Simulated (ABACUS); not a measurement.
# TePt (P6_3/mmc) in ABACUS: reference runs, part 2 of 2

ABACUS 3.10.1. The steps go on from the part before.

## 3. Single point, PBE (atoms moved at random, drawn with an rms of 0.05 Å)

INPUT reads:

```
INPUT_PARAMETERS
suffix              TePt
calculation         scf
basis_type          pw
pseudo_dir          ./
symmetry            1
dft_functional      pbe
ecutwfc             84
pseudo_rcut         10
nspin               1
nbands              41
ks_solver           dav
smearing_method     fd
smearing_sigma      0.00367493
scf_thr             1e-08
scf_nmax            100
mixing_type         broyden
mixing_beta         0.7
cal_force           1
cal_stress          1
kpar                4
```

STRU reads:

```
ATOMIC_SPECIES
Pt 195.0840 Pt.upf
Te 127.6000 Te.upf

LATTICE_CONSTANT
1.8897261246

LATTICE_VECTORS
4.2628798384 0.0000000000 0.0000000000
-2.1314399192 3.6917622333 0.0000000000
0.0000000000 0.0000000000 5.6617710000

ATOMIC_POSITIONS
Direct

Pt
0.0
2
-0.0050400000 -0.0116880000 0.0061590000 1 1 1
-0.0038730000 0.0014790000 0.4984700000 1 1 1

Te
0.0
2
0.3346500000 0.6667370000 0.2453600000 1 1 1
0.6646140000 0.3369850000 0.7564950000 1 1 1
```

KPT reads:

```
K_POINTS
0
Gamma
7 7 5 0 0 0
```

Potentials or basis: PseudoDojo NC SR 0.4.1 PBE standard, plane waves.

On the command line:

```sh
$ OMP_NUM_THREADS=1 mpirun -np 4 abacus > log
```

running log:

```text
ABACUS v3.10.1

               Atomic-orbital Based Ab-initio Computation at UStc

 ------------------------------------------------------------------------------------

 READING GENERAL INFORMATION
                           global_out_dir = OUT.TePt/
                           global_in_card = INPUT
                               pseudo_dir = ./
                              orbital_dir =
                                    DSIZE = 4
                                    GSIZE = 1

 READING UNITCELL INFORMATION
                                    ntype = 2
                  lattice constant (Bohr) = 1.88973
              lattice constant (Angstrom) = 1

 READING ATOM TYPE 1
                               atom label = Pt
                      L=0, number of zeta = 1
                      L=1, number of zeta = 1
                      L=2, number of zeta = 1
             number of atom for this type = 2

 READING ATOM TYPE 2
                               atom label = Te
                      L=0, number of zeta = 1
                      L=1, number of zeta = 1
                      L=2, number of zeta = 1
             number of atom for this type = 2

                        TOTAL ATOM NUMBER = 4
DIRECT COORDINATES
    atom                   x                   y                   z     mag                  vx                  vy                  vz
taud_Pt1            0.9949600000        0.9883120000        0.0061590000  0.0000        0.0000000000        0.0000000000        0.0000000000
taud_Pt2            0.9961270000        0.0014790000        0.4984700000  0.0000        0.0000000000        0.0000000000        0.0000000000
taud_Te1            0.3346500000        0.6667370000        0.2453600000  0.0000        0.0000000000        0.0000000000        0.0000000000
taud_Te2            0.6646140000        0.3369850000        0.7564950000  0.0000        0.0000000000        0.0000000000        0.0000000000

                          Volume (Bohr^3) = 601.292
                             Volume (A^3) = 89.1022

 Lattice vectors: (Cartesian coordinate: in unit of a_0)
             +4.26288                  +0                  +0
             -2.13144            +3.69176                  +0
                   +0                  +0            +5.66177
 Reciprocal vectors: (Cartesian coordinate: in unit of 2 pi/a_0)
            +0.234583           +0.135437                  -0
[... 231 lines left out ...]

 Notice: Threshold on eigenvalues was too large.
 hsover_error=0.68 > DRHO=0.0884209
 Origin diag ethr = 0.01
 New diag ethr = 0.000130031

 Density error is 0.0889186185736
                          Error Threshold = 0.000130030722616
----------------------------------------------------------
     Energy           Rydberg                 eV
----------------------------------------------------------
 E_KohnSham     -941.8301863197      -12814.2570823501
 E_Harris       -946.8705834096      -12882.8352029555
 E_Fermi        1.1635776284         15.8312858120
----------------------------------------------------------
[... 87 lines left out ...]
 Density error is 3.30198934899e-09
                          Error Threshold = 1.57183766297e-10
----------------------------------------------------------
     Energy           Rydberg                 eV
----------------------------------------------------------
 E_KohnSham     -941.8554741417      -12814.6011408187
 E_KS(sigma->0) -941.8546821822      -12814.5903656573
 E_Harris       -941.8554369132      -12814.6006342996
 E_band         -63.9900010032       -870.6286286696
 E_one_elec     -341.0440235607      -4640.1419892717
 E_Hartree      202.8455697139       2759.8555621647
 E_xc           -193.7967246166      -2636.7397085223
 E_Ewald        -609.8587117593      -8297.5534548665
 E_entropy(-TS) -0.0015839190        -0.0215503230
 E_descf        0.0000000000         0.0000000000
 E_exx          0.0000000000         0.0000000000
 E_Fermi        1.1447663619         15.5753454002
----------------------------------------------------------

 charge density convergence is achieved
 final etot is -12814.601141 eV
 EFERMI = 15.5753454 eV

 STATE ENERGY(eV) AND OCCUPATIONS    NSPIN == 1
 1/31 kpoint (Cartesian) = 0.0000 0.0000 0.0000 (7861 pws)
       1       -82.9648     0.00816327
       2       -82.8179     0.00816327
       3       -37.2195     0.00816327
       4       -37.1390     0.00816327
       5       -37.1266     0.00816327
       6       -36.9821     0.00816327
[... 248 lines left out ...]
      40        21.2997    3.10293e-52
      41        21.7923    1.63500e-56

[... levels at 25 further k points ...]

------------------------------------------------------------------------------------------
 TOTAL-FORCE (eV/Angstrom)
------------------------------------------------------------------------------------------
                       Pt1        -0.0029622933         0.1451561774        -0.3469176252
                       Pt2         0.0194728770         0.0489693809         0.3183062800
                       Te1        -0.0584195485        -0.0706200692         0.2210243574
                       Te2         0.0419089648        -0.1235054891        -0.1924130122
------------------------------------------------------------------------------------------

----------------------------------------------------------------
 TOTAL-STRESS (KBAR)
----------------------------------------------------------------
        11.7015556279        -0.1563059708        -0.2483740474
        -0.1563059708        10.7393352918         0.5593119835
        -0.2483740474         0.5593119835         0.1852501052
----------------------------------------------------------------
 TOTAL-PRESSURE: 7.542047 KBAR

 --------------------------------------------
 !FINAL_ETOT_IS -12814.6011408187405323 eV
 --------------------------------------------
```

stdout:

```text
ABACUS v3.10.1

               Atomic-orbital Based Ab-initio Computation at UStc

%%%%%%%%%%%%%%%%%%%%%%%%%%%%%%%%%%%%%%%%%%%%%%%%%%%%%%%%%%%%%%%%%%%%%%%%%%%%%%%%%%%%%%%%%%%%%%%%%%%%%%%%%
[... 36 lines left out ...]
----------------------------------------------------------------
 TOTAL-STRESS (KBAR)
----------------------------------------------------------------
        11.7015556279        -0.1563059708        -0.2483740474
        -0.1563059708        10.7393352918         0.5593119835
        -0.2483740474         0.5593119835         0.1852501052
----------------------------------------------------------------
 TOTAL-PRESSURE: 7.542047 KBAR
```

What came out:

```
Free energy            : -12814.6011 eV
Pressure               : 0.8 GPa
Largest force          : 0.376 eV/Å
Band gap on the k mesh : none (metal or under the smearing width)
```

Forces on the atoms (eV/Å):
```
Pt  -0.003  0.145 -0.347
Pt   0.019  0.049  0.318
Te  -0.058 -0.071  0.221
Te   0.042 -0.124 -0.192
```

Stress tensor (GPa, compression positive):
```
 1.17 -0.02 -0.02
-0.02  1.07  0.06
-0.02  0.06  0.02
```

The run has no spin-orbit coupling, so splittings on Pt, Te are missing.
